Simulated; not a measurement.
# SiC: a Si vacancy

What does a Si vacancy do to the electrons of SiC (F-43m host)? The defect is relaxed in a supercell and its densities are compared with the perfect crystal's.

Program: an electronic-structure code. Level of theory: DFT PBE, scalar-relativistic, plane waves, PAW. These are calculated values, not measurements.

**1. The starting structure**

It takes space group F-43m (No. 216, cubic). Conventional cell: a = 4.358 Å, b = 4.358 Å, c = 4.358 Å, α = 90.00°, β = 90.00°, γ = 90.00°. Around Si (site symmetry -43m) lie 4 C at 1.89 Å. C (site symmetry -43m) is surrounded by 4 Si at 1.89 Å.

As a file:

```
CELL_PARAMETERS angstrom
0.00000 6.53700 6.53700
6.53700 0.00000 6.53700
6.53700 6.53700 0.00000
ATOMIC_POSITIONS crystal
Si 0.00000 0.00000 0.00000
Si 0.00000 0.00000 0.33333
Si 0.00000 0.00000 0.66667
Si 0.00000 0.33333 0.00000
Si 0.00000 0.33333 0.33333
Si 0.00000 0.33333 0.66667
Si 0.00000 0.66667 0.00000
Si 0.00000 0.66667 0.33333
Si 0.00000 0.66667 0.66667
Si 0.33333 0.00000 0.00000
Si 0.33333 0.00000 0.33333
Si 0.33333 0.00000 0.66667
Si 0.33333 0.33333 0.00000
Si 0.33333 0.33333 0.33333
Si 0.33333 0.33333 0.66667
Si 0.33333 0.66667 0.00000
Si 0.33333 0.66667 0.33333
Si 0.33333 0.66667 0.66667
Si 0.66667 0.00000 0.00000
Si 0.66667 0.00000 0.33333
Si 0.66667 0.00000 0.66667
Si 0.66667 0.33333 0.00000
Si 0.66667 0.33333 0.33333
Si 0.66667 0.33333 0.66667
Si 0.66667 0.66667 0.00000
Si 0.66667 0.66667 0.33333
Si 0.66667 0.66667 0.66667
C 0.08333 0.08333 0.08333
C 0.08333 0.08333 0.41667
C 0.08333 0.08333 0.75000
C 0.08333 0.41667 0.08333
C 0.08333 0.41667 0.41667
C 0.08333 0.41667 0.75000
C 0.08333 0.75000 0.08333
C 0.08333 0.75000 0.41667
C 0.08333 0.75000 0.75000
C 0.41667 0.08333 0.08333
C 0.41667 0.08333 0.41667
C 0.41667 0.08333 0.75000
C 0.41667 0.41667 0.08333
C 0.41667 0.41667 0.41667
C 0.41667 0.41667 0.75000
C 0.41667 0.75000 0.08333
C 0.41667 0.75000 0.41667
C 0.41667 0.75000 0.75000
C 0.75000 0.08333 0.08333
C 0.75000 0.08333 0.41667
C 0.75000 0.08333 0.75000
C 0.75000 0.41667 0.08333
C 0.75000 0.41667 0.41667
C 0.75000 0.41667 0.75000
C 0.75000 0.75000 0.08333
C 0.75000 0.75000 0.41667
C 0.75000 0.75000 0.75000
```

The runs take a perfect supercell of 54 atoms; the defect goes to fractional position (0.000, 0.000, 0.000).

**2. The perfect supercell**

input.yaml

```yaml
crystal:
  lattice:
    - [0.0, 6.537, 6.537]
    - [6.537, 0.0, 6.537]
    - [6.537, 6.537, 0.0]
  atoms:
    - { symbol: Si, position: [0.0, 0.0, 0.0] }
    - { symbol: Si, position: [0.0, 0.0, 0.333333] }
    - { symbol: Si, position: [0.0, 0.0, 0.666667] }
    - { symbol: Si, position: [0.0, 0.333333, 0.0] }
    - { symbol: Si, position: [0.0, 0.333333, 0.333333] }
    - { symbol: Si, position: [0.0, 0.333333, 0.666667] }
    - { symbol: Si, position: [0.0, 0.666667, 0.0] }
    - { symbol: Si, position: [0.0, 0.666667, 0.333333] }
    - { symbol: Si, position: [0.0, 0.666667, 0.666667] }
    - { symbol: Si, position: [0.333333, 0.0, 0.0] }
    - { symbol: Si, position: [0.333333, 0.0, 0.333333] }
    - { symbol: Si, position: [0.333333, 0.0, 0.666667] }
    - { symbol: Si, position: [0.333333, 0.333333, 0.0] }
    - { symbol: Si, position: [0.333333, 0.333333, 0.333333] }
    - { symbol: Si, position: [0.333333, 0.333333, 0.666667] }
    - { symbol: Si, position: [0.333333, 0.666667, 0.0] }
    - { symbol: Si, position: [0.333333, 0.666667, 0.333333] }
    - { symbol: Si, position: [0.333333, 0.666667, 0.666667] }
    - { symbol: Si, position: [0.666667, 0.0, 0.0] }
    - { symbol: Si, position: [0.666667, 0.0, 0.333333] }
    - { symbol: Si, position: [0.666667, 0.0, 0.666667] }
    - { symbol: Si, position: [0.666667, 0.333333, 0.0] }
    - { symbol: Si, position: [0.666667, 0.333333, 0.333333] }
    - { symbol: Si, position: [0.666667, 0.333333, 0.666667] }
    - { symbol: Si, position: [0.666667, 0.666667, 0.0] }
    - { symbol: Si, position: [0.666667, 0.666667, 0.333333] }
    - { symbol: Si, position: [0.666667, 0.666667, 0.666667] }
    - { symbol: C, position: [0.083333, 0.083333, 0.083333] }
    - { symbol: C, position: [0.083333, 0.083333, 0.416667] }
    - { symbol: C, position: [0.083333, 0.083333, 0.75] }
    - { symbol: C, position: [0.083333, 0.416667, 0.083333] }
    - { symbol: C, position: [0.083333, 0.416667, 0.416667] }
    - { symbol: C, position: [0.083333, 0.416667, 0.75] }
    - { symbol: C, position: [0.083333, 0.75, 0.083333] }
    - { symbol: C, position: [0.083333, 0.75, 0.416667] }
    - { symbol: C, position: [0.083333, 0.75, 0.75] }
    - { symbol: C, position: [0.416667, 0.083333, 0.083333] }
    - { symbol: C, position: [0.416667, 0.083333, 0.416667] }
    - { symbol: C, position: [0.416667, 0.083333, 0.75] }
    - { symbol: C, position: [0.416667, 0.416667, 0.083333] }
    - { symbol: C, position: [0.416667, 0.416667, 0.416667] }
    - { symbol: C, position: [0.416667, 0.416667, 0.75] }
    - { symbol: C, position: [0.416667, 0.75, 0.083333] }
    - { symbol: C, position: [0.416667, 0.75, 0.416667] }
    - { symbol: C, position: [0.416667, 0.75, 0.75] }
    - { symbol: C, position: [0.75, 0.083333, 0.083333] }
    - { symbol: C, position: [0.75, 0.083333, 0.416667] }
    - { symbol: C, position: [0.75, 0.083333, 0.75] }
    - { symbol: C, position: [0.75, 0.416667, 0.083333] }
    - { symbol: C, position: [0.75, 0.416667, 0.416667] }
    - { symbol: C, position: [0.75, 0.416667, 0.75] }
    - { symbol: C, position: [0.75, 0.75, 0.083333] }
    - { symbol: C, position: [0.75, 0.75, 0.416667] }
    - { symbol: C, position: [0.75, 0.75, 0.75] }
basis:
  ecutwfc: 420
  fft_grid_basis: typed
kpoints:
  mp_grid: { grid: [2, 2, 2] }
hamiltonian:
  xc: pbe
  pseudopotentials: { kind: paw }
scf:
  occupations: { method: gaussian, width: 0.05 }
output:
  forces: true
  stress: false
  eigenvalues: true
  bader: false
  write_density: true
  volumetric_format: npy
```

Command:

```sh
$ dft run input.yaml --threads 4 --pin off --max-ram 10240MiB --backend cpu --events-out ev --progress --plain --runs-dir out
```

The log of the run (excerpt; [...] marks lines left out):

```text
Warning: the atoms were moved onto the symmetric positions of the space group found under crystal.symmetry.tolerance 1.0e-5 (fractional; no operation is sought that the atoms, as they stand in a round, miss by more than twice it, and no atom is moved by as much as it), and the run uses [...]
Warning: RAYON_NUM_THREADS=4 ignored (pool sized by the plan → 4); use --threads N
[...]
Pseudopotentials: kind: paw
Pseudopotential: Si, paw, valence charge 4, recommended cutoff 420 eV (normal), Si.paw
Pseudopotential: C, paw, valence charge 4, recommended cutoff 420 eV (normal), C.paw
Functional definition: PBE
[...]
Crystal: 54 atoms, lattice volume = 558.683 Å³
Basis set: ecut = 420 eV, 10969 PW (Γ), exchange–correlation on 128×128×128 points (8 copies of the dense FFT grid, shifted against one another)
[...]
k-points: 3 of 8
[...]
SCF iter   1: F=—  HF=-23952.952228 eV  |F-HF|=—  |Δ(HF+E_count)|=         —  Δρ=1.66e-3  dr2=1.30e-2  ethr=1.77e-3  ⟨swp⟩=6.0  Hψ=2235  notcnv=0  defer=33
[...]
SCF iter   6: F=-23952.955833 eV  HF=-23952.955833 eV  |F-HF|=8.69e-10  |Δ(HF+E_count)|=   3.89e-7  Δρ=7.86e-7  dr2=3.58e-9  ethr=4.63e-11  ⟨swp⟩=8.0  Hψ=1464  notcnv=0
[...]
SCF converged after 6 iterations
Free energy (F): -23952.955833 eV
[...]
E sigma→0 (E₀):  -23952.955833 eV
Fermi energy:    10.163860 eV
[...]
--- Forces (eV/Å), atoms counted from 1 ---
  atom   1  Si     0.00000000    -0.00000000     0.00000000
  atom   2  Si     0.00000000    -0.00000000     0.00000000
  atom   3  Si     0.00000000    -0.00000000     0.00000000
  atom   4  Si     0.00000000    -0.00000000     0.00000000
  atom   5  Si     0.00000000    -0.00000000     0.00000000
  atom   6  Si     0.00000000    -0.00000000    -0.00000000
  atom   7  Si     0.00000000    -0.00000000     0.00000000
  atom   8  Si     0.00000000    -0.00000000     0.00000000
[...]
--- Band table (eV) ---
[...]
```

Wall time 3.8 s (4 threads of Arm Neoverse V1, shared host); peak memory 1.7 GiB.

**3. Relaxing the defect cell**


input.yaml

```yaml
crystal:
  lattice:
    - [0.0, 6.537, 6.537]
    - [6.537, 0.0, 6.537]
    - [6.537, 6.537, 0.0]
  atoms:
    - { symbol: Si, position: [0.0088111078, -0.0035352979, 0.3368100459] }
    - { symbol: Si, position: [-0.0058254143, 0.009987433, 0.6670106883] }
    - { symbol: Si, position: [0.001607846, 0.3277653399, -0.0008019883] }
    - { symbol: Si, position: [0.0, 0.333333, 0.333333] }
    - { symbol: Si, position: [0.0005786788, 0.3301894401, 0.6690282979] }
    - { symbol: Si, position: [-0.0034850164, 0.6662649287, 0.0077975295] }
    - { symbol: Si, position: [-0.0004264147, 0.6676685382, 0.3343031131] }
    - { symbol: Si, position: [0.0, 0.666667, 0.666667] }
    - { symbol: Si, position: [0.3427359215, -0.0002714742, -0.0021153029] }
    - { symbol: Si, position: [0.333333, 0.0, 0.333333] }
    - { symbol: Si, position: [0.3321855589, 0.0044898984, 0.6664959964] }
    - { symbol: Si, position: [0.333333, 0.333333, 0.0] }
    - { symbol: Si, position: [0.333333, 0.333333, 0.333333] }
    - { symbol: Si, position: [0.333333, 0.333333, 0.666667] }
    - { symbol: Si, position: [0.3264200168, 0.6685606347, 0.004667329] }
    - { symbol: Si, position: [0.333333, 0.666667, 0.333333] }
    - { symbol: Si, position: [0.333333, 0.666667, 0.666667] }
    - { symbol: Si, position: [0.6665146642, 0.0079531174, -0.0059277142] }
    - { symbol: Si, position: [0.6593291624, -0.0028178302, 0.3414388954] }
    - { symbol: Si, position: [0.666667, 0.0, 0.666667] }
    - { symbol: Si, position: [0.6671933781, 0.3241206107, 0.0060506959] }
    - { symbol: Si, position: [0.666667, 0.333333, 0.333333] }
    - { symbol: Si, position: [0.666667, 0.333333, 0.666667] }
    - { symbol: Si, position: [0.666667, 0.666667, 0.0] }
    - { symbol: Si, position: [0.666667, 0.666667, 0.333333] }
    - { symbol: Si, position: [0.666667, 0.666667, 0.666667] }
    - { symbol: C, position: [0.0795974414, 0.0861479486, 0.0884852661], spin: 0.5 }
    - { symbol: C, position: [0.083333, 0.083333, 0.416667] }
    - { symbol: C, position: [0.0824000913, 0.0830676036, 0.7442464911], spin: 0.5 }
    - { symbol: C, position: [0.083333, 0.416667, 0.083333] }
    - { symbol: C, position: [0.083333, 0.416667, 0.416667] }
    - { symbol: C, position: [0.083333, 0.416667, 0.75] }
    - { symbol: C, position: [0.0855029911, 0.7515174349, 0.0834640087], spin: 0.5 }
    - { symbol: C, position: [0.083333, 0.75, 0.416667] }
    - { symbol: C, position: [0.083333, 0.75, 0.75] }
    - { symbol: C, position: [0.416667, 0.083333, 0.083333] }
    - { symbol: C, position: [0.416667, 0.083333, 0.416667] }
    - { symbol: C, position: [0.416667, 0.083333, 0.75] }
    - { symbol: C, position: [0.416667, 0.416667, 0.083333] }
    - { symbol: C, position: [0.416667, 0.416667, 0.416667] }
    - { symbol: C, position: [0.416667, 0.416667, 0.75] }
    - { symbol: C, position: [0.416667, 0.75, 0.083333] }
    - { symbol: C, position: [0.416667, 0.75, 0.416667] }
    - { symbol: C, position: [0.416667, 0.75, 0.75] }
    - { symbol: C, position: [0.7499679236, 0.091137264, 0.0771734942], spin: 0.5 }
    - { symbol: C, position: [0.75, 0.083333, 0.416667] }
    - { symbol: C, position: [0.75, 0.083333, 0.75] }
    - { symbol: C, position: [0.75, 0.416667, 0.083333] }
    - { symbol: C, position: [0.75, 0.416667, 0.416667] }
    - { symbol: C, position: [0.75, 0.416667, 0.75] }
    - { symbol: C, position: [0.75, 0.75, 0.083333] }
    - { symbol: C, position: [0.75, 0.75, 0.416667] }
    - { symbol: C, position: [0.75, 0.75, 0.75] }
magnetization:
  spin_polarized: true
basis:
  ecutwfc: 420
  fft_grid_basis: typed
kpoints:
  mp_grid: { grid: [2, 2, 2] }
hamiltonian:
  xc: pbe
  pseudopotentials: { kind: paw }
scf:
  occupations: { method: gaussian, width: 0.05 }
output:
  forces: true
  stress: false
  eigenvalues: false
  bader: false
  write_density: false
  volumetric_format: npy
  populations: true
relax:
  adjacent_minimum: "off"
  max_steps: 30
  f_tol: 0.05
```

Command:

```sh
$ dft run input.yaml --threads 4 --pin off --max-ram 10240MiB --backend cpu --events-out ev --progress --plain --runs-dir out
```

The log of the run:

```text
settings of this run that can trade accuracy for cost: output.eigenvalues: false. Do not mix this run's numbers with those of runs without the same settings; the input reference describes each key
Warning: RAYON_NUM_THREADS=4 ignored (pool sized by the plan → 4); use --threads N
Engine: dft, aarch64-unknown-linux-gnu
[... 4 set-up lines as earlier in the session ...]
  parameter kappa = 0.804
  parameter beta = 0.06672455060314922
  exchange = pbe_x(kappa = kappa, mu = beta*pi^2/3)
  correlation = pbe_c(beta = beta)
Crystal: 53 atoms, lattice volume = 558.683 Å³
Basis set: ecut = 420 eV, 10969 PW (Γ), exchange–correlation on 128×128×128 points (8 copies of the dense FFT grid, shifted against one another)
Bands: 160, of which v1, the nominal top of the filled ones, is band 106 counted from 1 (105 counted from 0)
Symmetry: 1 space group operations
Space group: P1 (ITA 1), of the structure as read, at distance tolerance 8.2e-5 Å
Magnetic group: BNS 1.1 (UNI 1), of the structure as read, at distance tolerance 8.2e-5 Å
k-points: 8
Non-local potential: Si, projectors of the file, l = 0: 2, l = 1: 2, l = 2: 2
Non-local potential: C, projectors of the file, l = 0: 2, l = 1: 2, l = 2: 1
PAW form: soft (Blöchl's): semilocal exchange-correlation on the pseudo side does not see the compensation charge
PAW one-centre angular grid: Si, 110 points (default); XC on 64 Gauss nodes
PAW one-centre angular grid: C, 110 points (default); XC on 64 Gauss nodes
Initial density: superposition of atomic densities (chi_scale 0.1, normalization cell)
Starting moments: Σ|m| = 2 μB on 4 of 53 sites
Initial wavefunctions: pseudopotential atomic-orbital guess
Functional: x = pbe(κ = 0.804, μ = 0.2195149727645171), c = pbe(β = 0.06672455060314922)
SCF iter   1: F=—  HF=-23352.767780 eV  |F-HF|=—  |Δ(HF+E_count)|=         —  Δρ=7.53e-2 (↑7.29e-2 ↓7.53e-2)  dr2=1.48e2  dr2_m=1.39e-1  M=0.507 μB ∫|m|=0.794 μB  β_m=0.30  ethr=3.10e-3  ⟨swp⟩=5.9  Hψ=10814  notcnv=0  defer=571
preconditioner: auto → Kerker (q_TF=auto, 2.321 Å⁻¹)  [metal: Δε(μ)=0.049 eV  Ē_g=12.640 eV  σ=0.050 eV  W_gap=0.49  n_scr=112 (ndim 8)  ℏωp=22.9 eV  f_vac=0.000  D(μ)=5.98/eV (n_scr^D=26)]
spin=Collinear: Kerker preconditioning applied to the charge; magnetization (m = ρ↑ − ρ↓) channel mixes plain (no charge-response kernel on spin).
SCF iter   2: F=—  HF=-23325.137249 eV  |F-HF|=—  |Δ(HF+E_count)|=    2.76e1  Δρ=4.69e-2 (↑4.50e-2 ↓4.69e-2)  dr2=5.66e1  dr2_m=1.04e-1  M=0.250 μB ∫|m|=0.567 μB  β_m=0.30  ethr=3.10e-3  ⟨swp⟩=2.4  Hψ=4732  notcnv=0  defer=742
SCF iter   3: F=—  HF=-23308.767832 eV  |F-HF|=—  |Δ(HF+E_count)|=    1.64e1  Δρ=1.53e-2 (↑1.49e-2 ↓1.53e-2)  dr2=3.11e0  dr2_m=5.86e-2  M=0.250 μB ∫|m|=0.513 μB  β_m=0.30  ethr=3.10e-3  ⟨swp⟩=3.5  Hψ=4230  notcnv=0  defer=742
SCF iter   4: F=—  HF=-23308.472393 eV  |F-HF|=—  |Δ(HF+E_count)|=   2.95e-1  Δρ=9.01e-3 (↑9.01e-3 ↓8.96e-3)  dr2=1.10e0  dr2_m=3.37e-2  M=0.250 μB ∫|m|=0.448 μB  β_m=0.30  ethr=1.47e-3  ⟨swp⟩=1.8  Hψ=2957  notcnv=0  defer=736
SCF iter   5: F=—  HF=-23308.466393 eV  |F-HF|=—  |Δ(HF+E_count)|=   6.00e-3  Δρ=3.02e-3 (↑3.02e-3 ↓2.31e-3)  dr2=7.69e-2  dr2_m=1.92e-2  M=0.250 μB ∫|m|=0.405 μB  β_m=0.30  ethr=5.17e-4  ⟨swp⟩=3.0  Hψ=3641  notcnv=0  defer=736
SCF iter   6: F=—  HF=-23308.480452 eV  |F-HF|=—  |Δ(HF+E_count)|=   1.41e-2  Δρ=2.00e-3 (↑2.00e-3 ↓1.80e-3)  dr2=2.73e-2  dr2_m=1.12e-2  M=0.250 μB ∫|m|=0.374 μB  β_m=0.30  ethr=3.63e-5  ⟨swp⟩=1.9  Hψ=2331  notcnv=0  defer=736
SCF iter   7: F=—  HF=-23308.492316 eV  |F-HF|=—  |Δ(HF+E_count)|=   1.19e-2  Δρ=1.39e-3 (↑1.06e-3 ↓1.39e-3)  dr2=5.91e-3  dr2_m=6.59e-3  M=0.250 μB ∫|m|=0.351 μB  β_m=0.30  ethr=1.29e-5  ⟨swp⟩=2.6  Hψ=3779  notcnv=0  defer=736
Mixer restart at iter 7: flushing history
[... 125 lines left out ...]
    - { symbol: Si, position: [0.6665946394598619, 0.6669557589445929, 0.6670224116703515] }
    - { symbol: C, position: [0.09084168145936497, 0.09113782553095107, 0.09139297053534746] }
    - { symbol: C, position: [0.08324343003803018, 0.0836161273011689, 0.4169695988798564] }
    - { symbol: C, position: [0.09077804752276324, 0.09116371406216577, 0.7274860791195668] }
    - { symbol: C, position: [0.08324772150649964, 0.4168583132318865, 0.08373944333485084] }
    - { symbol: C, position: [0.08324479114967753, 0.41685410755863794, 0.4169635392315182] }
    - { symbol: C, position: [0.08316364719793812, 0.417467286043388, 0.7500841724003346] }
    - { symbol: C, position: [0.09091862019376468, 0.7272893707847903, 0.09130683110270105] }
    - { symbol: C, position: [0.08318250811016115, 0.7499132227357004, 0.41761854426792455] }
    - { symbol: C, position: [0.08318164936291755, 0.7499535451329165, 0.7500426658466244] }
    - { symbol: C, position: [0.41648488999488686, 0.08361747464333658, 0.08371167633210452] }
    - { symbol: C, position: [0.41650796793032, 0.0835909246372632, 0.41698878920240373] }
    - { symbol: C, position: [0.41709471158969696, 0.08350414464099348, 0.7500794040896395] }
    - { symbol: C, position: [0.4164901453177885, 0.41685306048216764, 0.08372025322321386] }
    - { symbol: C, position: [0.41655616172575743, 0.41690415805245057, 0.4170127475183065] }
    - { symbol: C, position: [0.41655745119371257, 0.41689957037525327, 0.750309850086808] }
    - { symbol: C, position: [0.41715449260713194, 0.7499284196766427, 0.08364583362033284] }
    - { symbol: C, position: [0.4165439688274677, 0.7502074367771121, 0.41702034022981116] }
    - { symbol: C, position: [0.41712247926421253, 0.7499822811589354, 0.7500399592497037] }
    - { symbol: C, position: [0.7270186344439651, 0.09126169978853366, 0.09123111812104079] }
    - { symbol: C, position: [0.7495871807089683, 0.08351830416872419, 0.4175993160400168] }
    - { symbol: C, position: [0.7495811620039887, 0.083505538094648, 0.7500771773893742] }
    - { symbol: C, position: [0.7496087886708405, 0.41748472090544814, 0.08362500896227942] }
    - { symbol: C, position: [0.7498302211188281, 0.41690425670938075, 0.4170209589415228] }
    - { symbol: C, position: [0.7495766797262532, 0.41752629010400255, 0.7500476400019088] }
    - { symbol: C, position: [0.7495897379211953, 0.74998075900612, 0.08363319342724529] }
    - { symbol: C, position: [0.7496081175321484, 0.7499841672910251, 0.41756472935357813] }
    - { symbol: C, position: [0.7498650567098324, 0.7502348352773753, 0.7503303327490876] }
--- Löwdin populations: 53 sites ---
  site symbol       q [e]    m [muB]
     0     Si      2.9370    -0.0012
     1     Si      2.9369    -0.0014
     2     Si      2.9372    -0.0012
     3     Si      2.9434    -0.0004
     4     Si      2.9371    -0.0014
     5     Si      2.9372    -0.0012
     6     Si      2.9369    -0.0012
     7     Si      2.9409    -0.0002
     8     Si      2.9370    -0.0012
     9     Si      2.9433    -0.0004
    10     Si      2.9368    -0.0014
    11     Si      2.9434    -0.0004
    12     Si      2.9434    -0.0004
    13     Si      2.9385    -0.0000
    14     Si      2.9369    -0.0011
    15     Si      2.9383    -0.0000
    16     Si      2.9384    -0.0001
    17     Si      2.9370    -0.0014
    18     Si      2.9369    -0.0014
    19     Si      2.9408    -0.0002
    20     Si      2.9370    -0.0014
    21     Si      2.9384    -0.0001
    22     Si      2.9385    -0.0001
    23     Si      2.9408    -0.0002
    24     Si      2.9385    -0.0000
    25     Si      2.9408    -0.0002
    26      C      4.7868     0.0513
    27      C      4.9424     0.0065
    28      C      4.7880     0.0566
    29      C      4.9419     0.0060
    30      C      4.9423     0.0065
    31      C      4.9820     0.0005
    32      C      4.7866     0.0502
    33      C      4.9820     0.0005
    34      C      4.9820     0.0005
    35      C      4.9425     0.0067
    36      C      4.9429     0.0072
    37      C      4.9820     0.0005
    38      C      4.9423     0.0065
    39      C      4.9760     0.0002
    40      C      4.9760     0.0002
    41      C      4.9820     0.0005
    42      C      4.9759     0.0002
    43      C      4.9820     0.0005
    44      C      4.7881     0.0575
    45      C      4.9821     0.0005
    46      C      4.9821     0.0005
    47      C      4.9821     0.0005
    48      C      4.9760     0.0002
    49      C      4.9821     0.0005
    50      C      4.9820     0.0005
    51      C      4.9820     0.0005
    52      C      4.9815     0.0002
  spilling = 0.009976 (of n_electrons = 212.000000)
settings of this run that can trade accuracy for cost: output.eigenvalues: false. Do not mix this run's numbers with those of runs without the same settings; the input reference describes each key
```

Wall time 2.9 min (4 threads of Arm Neoverse V1, shared host); peak memory 2.9 GiB.

```
step  energy from step 1 (eV)  largest force component (eV/Å)
   1                    0.000                           2.939
   2                   -1.202                           1.437
   3                   -1.509                           0.084
   4                   -1.511                           0.015
```

[end of part 1 of 4]
